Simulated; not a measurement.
# MgO2: rattled cells, part 2 of 2

The task, for MgO2: see what random moves of the atoms cost.

DFT PBEsol, scalar-relativistic, plane waves, PAW. The steps go on from the part before.

### 8 Point rms move = 0.181 Å

Contents of input.yaml:

```yaml
crystal:
  lattice:
    - [-2.9954026762, -1.8941333659, 3.6573592028]
    - [3.2238571925, -2.1536173469, 3.7295981082]
    - [-0.1104924613, 3.7976595777, 3.5608437731]
  atoms:
    - { symbol: Mg, position: [0.015622449, -0.0168483598, 0.0399926503] }
    - { symbol: Mg, position: [0.4761172043, 0.5128773122, -0.0263386067] }
    - { symbol: Mg, position: [0.5056298582, -0.0174353795, 0.5128540053] }
    - { symbol: Mg, position: [0.0018547852, 0.5390540754, 0.5159647098] }
    - { symbol: O, position: [0.391978641, 0.444374829, 0.3925988851] }
    - { symbol: O, position: [0.9494960117, 0.9000085736, 0.3924201175] }
    - { symbol: O, position: [0.9340798079, 0.4358034267, 0.9363541124] }
    - { symbol: O, position: [0.4039940963, 0.9200520943, 0.93869883] }
    - { symbol: O, position: [0.5649096883, 0.5693391596, 0.5969389586] }
    - { symbol: O, position: [0.0671263198, 0.0677343333, 0.5731216874] }
    - { symbol: O, position: [0.0868838501, 0.5811969223, 0.0427168228] }
    - { symbol: O, position: [0.6023072882, 0.063843013, 0.0846778275] }
basis:
  ecutwfc: 420
kpoints:
  mp_grid: { grid: [6, 6, 6] }
hamiltonian:
  xc: pbesol
scf:
  occupations: { method: gaussian, width: 0.05 }
output:
  forces: true
  stress: true
  eigenvalues: true
  write_density: true
  write_potential: true
  elf: true
  volumetric_format: npy
```

Command:

```
dft run input.yaml --threads 2 --pin off --max-ram 5120MiB --backend cpu --events-out ev --progress --plain --runs-dir out
```

The log of the run (excerpt; [...] marks lines left out):

```text
Warning: RAYON_NUM_THREADS=2 ignored (pool sized by the plan → 2); use --threads N
[...]
Pseudopotentials: kind: paw
Pseudopotential: Mg, paw, valence charge 10, recommended cutoff 420 eV (normal), Mg.paw
Pseudopotential: O, paw, valence charge 6, recommended cutoff 420 eV (normal), O.paw
Functional definition: PBEsol
[...]
Crystal: 12 atoms, lattice volume = 131.829 Å³
Basis set: ecut = 420 eV, 2585 PW (Γ), exchange–correlation on 72×72×72 points (8 copies of the dense FFT grid, shifted against one another)
Bands: 56, of which v1, the nominal top of the filled ones, is band 44 counted from 1 (43 counted from 0)
Symmetry: 1 space group operations
Space group: P1 (ITA 1), of the structure as read, at distance tolerance 5.1e-5 Å
k-points: 112 of 216 (time reversal used)
[...]
SCF converged after 11 iterations
Free energy (F): -12130.599972 eV
[...]
E sigma→0 (E₀):  -12130.599969 eV
Entropy (-TS):   -0.000006 eV (-0.000 meV/atom)
Fermi energy:    5.330983 eV
[...]
--- Forces (eV/Å), atoms counted from 1 ---
  atom   1  Mg     1.67121066    -2.60419743    -1.54434640
  atom   2  Mg    -2.11296957     0.76952027     1.40553709
  atom   3  Mg     0.74418060    -0.37910692    -0.31638181
  atom   4  Mg    -0.57327097     1.52499814    -1.32929565
  atom   5  O     -1.95826739    -0.01241293     2.79408401
  atom   6  O      1.52512410     2.57082176     4.12182218
  atom   7  O     -0.02355497    -0.58024923     0.53115106
  atom   8  O     -1.56200001    -1.91877038     2.96828020
[...]
--- Stress (GPa, compression-positive) ---
        8.246850       6.052211      -2.202080
        6.052211       1.937276       2.092885
       -2.202083       2.092889     -23.075906
  P = ⅓ Tr σ = -4.2973 GPa (-42.973 kbar)
--- Band table (eV; the first three rows and the last of 112) ---
[...]
```

It took 1.8 min on 2 threads of Intel Xeon at 2.50GHz (Skylake/Cascade Lake), shared host; peak memory 0.78 GiB.

Density in a lattice plane of the grid's cell (edges 5.09 and 5.38 Å, at 0.040 of the third edge), which holds Mg and O.

Ten even steps from ' ' (0.03 e/Å³) to '@' (28.66 e/Å³):
```
####--                                    --
::::..                                      
                                            
                                            
                                            
                                            
......                                      
..::::..                                    
  ..::::..        ::--..                    
    ....          ::==--..                  
                    ::::                    
                                            
                                            
                                            
                                            
                                            
                          ..                
                        ........            
==::                      ..::..        ..--
@@##--                      ....        ..++
```
Columns run along the first of these edges and rows up along the second, over one cell in 22 and 20 even steps from the bottom left corner. Atoms in the plane (fractional): Mg at (0.02, 0.98), O at (0.09, 0.58).

ELF in the same plane.

Values, 12 rows by 12 columns:
```
0.38 0.39 0.14 0.71 0.87 0.74 0.51 0.37 0.67 0.73 0.20 0.20
0.09 0.11 0.05 0.48 0.85 0.86 0.72 0.21 0.14 0.17 0.06 0.06
0.77 0.61 0.24 0.11 0.45 0.71 0.68 0.26 0.03 0.01 0.07 0.55
0.88 0.81 0.70 0.25 0.03 0.02 0.03 0.05 0.03 0.04 0.09 0.63
0.66 0.31 0.75 0.58 0.12 0.39 0.33 0.04 0.13 0.46 0.33 0.38
0.60 0.61 0.85 0.74 0.14 0.40 0.40 0.23 0.14 0.78 0.82 0.59
0.61 0.34 0.59 0.63 0.08 0.23 0.37 0.16 0.08 0.70 0.89 0.82
0.83 0.33 0.08 0.08 0.04 0.03 0.02 0.02 0.05 0.26 0.77 0.89
0.69 0.38 0.04 0.01 0.05 0.40 0.73 0.71 0.38 0.08 0.22 0.61
0.05 0.05 0.04 0.06 0.07 0.46 0.86 0.87 0.79 0.44 0.06 0.04
0.40 0.20 0.09 0.48 0.32 0.27 0.69 0.57 0.78 0.78 0.11 0.31
0.21 0.37 0.13 0.76 0.79 0.54 0.51 0.61 0.82 0.88 0.18 0.39
```
Columns run along the first of these edges and rows up along the second, over one cell in 12 and 12 even steps from the bottom left corner. Atoms in the plane (fractional): Mg at (0.02, 0.98), O at (0.09, 0.58).

Both are smooth fields of the valence electrons: close to the nuclei they are not physical.

The highest ELF values outside the cores: 0.91 on the O–Mg line, 0.7 Å from O; 0.90 in the shell around O, 0.6 Å from O; 0.90 beside O, off the lines to its neighbours, 0.7 Å from O.

### 9 rms move = 0.240 Å

Contents of input.yaml:

```yaml
crystal:
  lattice:
    - [-3.209522032, -1.8530184092, 3.4939788749]
    - [3.209522032, -1.8530184092, 3.4939788749]
    - [0.0, 3.7060368183, 3.4939788749]
  atoms:
    - { symbol: Mg, position: [-0.020881266, -0.0175278819, 0.0462984248] }
    - { symbol: Mg, position: [0.5227197367, 0.4645855503, 0.0106678548] }
    - { symbol: Mg, position: [0.4761357691, 0.0131641865, 0.4648081233] }
    - { symbol: Mg, position: [-0.0102858603, 0.5200331611, 0.5413751576] }
    - { symbol: O, position: [0.4036442185, 0.439439875, 0.451082109] }
    - { symbol: O, position: [0.9799509168, 0.9227774329, 0.4199006816] }
    - { symbol: O, position: [0.9425732994, 0.3881006244, 0.9207381378] }
    - { symbol: O, position: [0.4810711668, 0.8790838544, 0.9127026418] }
    - { symbol: O, position: [0.5398362371, 0.6286061689, 0.5617397169] }
    - { symbol: O, position: [0.0408274932, 0.1164937783, 0.5569816766] }
    - { symbol: O, position: [0.0540158396, 0.5882274818, 0.0848975664] }
    - { symbol: O, position: [0.5903924492, 0.0570157682, 0.0288079094] }
basis:
  ecutwfc: 420
kpoints:
  mp_grid: { grid: [6, 6, 6] }
hamiltonian:
  xc: pbesol
scf:
  occupations: { method: gaussian, width: 0.05 }
output:
  forces: true
  stress: true
  eigenvalues: true
```

Command:

```
dft run input.yaml --threads 2 --pin off --max-ram 5120MiB --backend cpu --events-out ev --progress --plain --runs-dir out
```

The log of the run (excerpt; [...] marks lines left out):

```text
Warning: RAYON_NUM_THREADS=2 ignored (pool sized by the plan → 2); use --threads N
[...]
Pseudopotentials: kind: paw
Pseudopotential: Mg, paw, valence charge 10, recommended cutoff 420 eV (normal), Mg.paw
Pseudopotential: O, paw, valence charge 6, recommended cutoff 420 eV (normal), O.paw
Functional definition: PBEsol
[...]
Crystal: 12 atoms, lattice volume = 124.679 Å³
Basis set: ecut = 420 eV, 2483 PW (Γ), exchange–correlation on 72×72×72 points (8 copies of the dense FFT grid, shifted against one another)
Bands: 56, of which v1, the nominal top of the filled ones, is band 44 counted from 1 (43 counted from 0)
Symmetry: 1 space group operations
Space group: P1 (ITA 1), of the structure as read, at distance tolerance 5.0e-5 Å
k-points: 112 of 216 (time reversal used)
[...]
SCF iter   9: F=-12132.311154 eV  HF=-12132.311154 eV  |F-HF|=1.33e-8  |Δ(HF+E_count)|=   6.19e-8  Δρ=6.90e-6  dr2=6.10e-8  ethr=1.14e-10  ⟨swp⟩=8.1  Hψ=24290  notcnv=0
[...]
SCF converged after 9 iterations
Free energy (F): -12132.311154 eV
[...]
E sigma→0 (E₀):  -12132.311154 eV
Fermi energy:    6.949657 eV
[...]
--- Forces (eV/Å), atoms counted from 1 ---
  atom   1  Mg    -0.68530874    -2.75403505    -0.54436483
  atom   2  Mg     1.54802297    -0.45605654    -0.05527641
  atom   3  Mg     0.74394934     0.70211852     0.73547091
  atom   4  Mg     0.27761488    -1.37449591    -0.88002103
  atom   5  O     -0.70909012    -0.88933382     0.65643985
  atom   6  O      0.79614140     1.03293889    -0.30062004
  atom   7  O      0.80062959     1.38068626     2.82399041
  atom   8  O      0.82501554    -0.21911096    -0.70190307
[...]
--- Stress (GPa, compression-positive) ---
        0.904322      -4.502604       1.331820
       -4.502606       2.130104      -0.390112
        1.331821      -0.390109      -4.453821
  P = ⅓ Tr σ = -0.4731 GPa (-4.731 kbar)
--- Band table (eV; the first three rows and the last of 112) ---
[...]
```

Wall time 68 s (2 threads of Intel Xeon at 2.50GHz (Skylake/Cascade Lake), shared host); peak memory 0.77 GiB.

### 10 At rms move = 0.313 Å

Contents of input.yaml:

```yaml
crystal:
  lattice:
    - [-3.1804540823, -1.8741485528, 3.4603144401]
    - [3.2361623489, -1.8822792947, 3.507175197]
    - [0.0208127042, 3.7600835679, 3.4856836161]
  atoms:
    - { symbol: Mg, position: [-0.0091265259, 0.024513461, 0.0108993758] }
    - { symbol: Mg, position: [0.5137423628, 0.5151646627, 0.040000933] }
    - { symbol: Mg, position: [0.5028105841, -0.0129458292, 0.5498963538] }
    - { symbol: Mg, position: [0.0244495441, 0.4542716551, 0.5304628631] }
    - { symbol: O, position: [0.436897656, 0.4182839628, 0.3194957813] }
    - { symbol: O, position: [1.00074901, 0.8908446936, 0.3979046763] }
    - { symbol: O, position: [0.9318680125, 0.4031832698, 0.8688477746] }
    - { symbol: O, position: [0.4221202591, 0.9433828929, 0.9279460486] }
    - { symbol: O, position: [0.5581053336, 0.5866214614, 0.5997528248] }
    - { symbol: O, position: [0.0398500531, 0.1660777038, 0.573284451] }
    - { symbol: O, position: [0.0542666092, 0.5517856342, 0.0842783688] }
    - { symbol: O, position: [0.5242671015, 0.0588164319, 0.0972305488] }
basis:
  ecutwfc: 420
kpoints:
  mp_grid: { grid: [6, 6, 6] }
hamiltonian:
  xc: pbesol
scf:
  occupations: { method: gaussian, width: 0.05 }
output:
  forces: true
  stress: true
  eigenvalues: true
```

Command:

```
dft run input.yaml --threads 2 --pin off --max-ram 5120MiB --backend cpu --events-out ev --progress --plain --runs-dir out
```

The log of the run (excerpt; [...] marks lines left out):

```text
[...]
SCF converged after 13 iterations
Free energy (F): -12122.182828 eV
[...]
E sigma→0 (E₀):  -12122.182737 eV
Entropy (-TS):   -0.000181 eV (-0.015 meV/atom)
Fermi energy:    5.710087 eV
[...]
--- Forces (eV/Å), atoms counted from 1 ---
  atom   1  Mg    -0.91789031     0.53518570    -0.79031301
  atom   2  Mg     1.08672421   -20.55069977    -6.40504717
  atom   3  Mg     0.43168650    -2.59215404    -1.22918270
  atom   4  Mg    13.33825484   -14.50296006     8.51669744
  atom   5  O     -1.37546254    21.63070696     7.84580996
  atom   6  O      1.69327597     0.74424129     1.65584527
  atom   7  O      1.73450915     5.35844774     5.59139247
  atom   8  O     -0.16153059     0.70584750    -1.12060260
[...]
--- Stress (GPa, compression-positive) ---
       11.476545     -14.035011      11.539226
      -14.034990      52.523287       4.735781
       11.539236       4.735756       4.347712
  P = ⅓ Tr σ = 22.7825 GPa (227.825 kbar)
--- Band table (eV; the first three rows and the last of 112) ---
[...]
```

Run time: 75 s. Hardware: 2 threads of Intel Xeon at 2.50GHz (Skylake/Cascade Lake), shared host; peak memory 0.76 GiB.

### 11 The scan collected

Collected from the runs (energy zero: the undisturbed cell):

```csv
rms move (Å),ΔE (meV/atom),largest force (eV/Å),shortest distance (Å),pressure (GPa),gap on the mesh (eV)
0.000,0.0,0.30,1.49,-4.8,2.23
0.181,330.7,5.09,1.49,-4.3,0.20
0.240,188.1,3.24,1.43,-0.5,0.94
0.313,1032.1,23.05,1.37,22.8,0.09
0.394,850.9,20.56,1.14,23.8,0.13
0.411,1695.2,70.15,0.93,32.9,0.00
```

Where the gap reads zero, the mesh chosen for the insulator is on the coarse side.

### 12 Outcome

The summary covers parts 1 to 2.

| quantity | value |
| --- | --- |
| costliest cell | 1695.2 meV/atom at an rms move of 0.411 Å |
| step 6, run with xc lda+u (against step 5) | refused |

**Reading.** The cost runs from 188.1 to 1695.2 meV/atom. Energy over the square of the rms move lies between 3.3 and 10.5 eV/Å² per atom; a harmonic solid under isotropic random moves would keep it roughly constant, while strain and close contacts change it. The gap on the mesh, 2.23 eV at the start, reads zero at rms move = 0.411. Where forces pass 15 eV/Å atoms stand far too close, the PAW spheres overlap strongly and those numbers are rough.
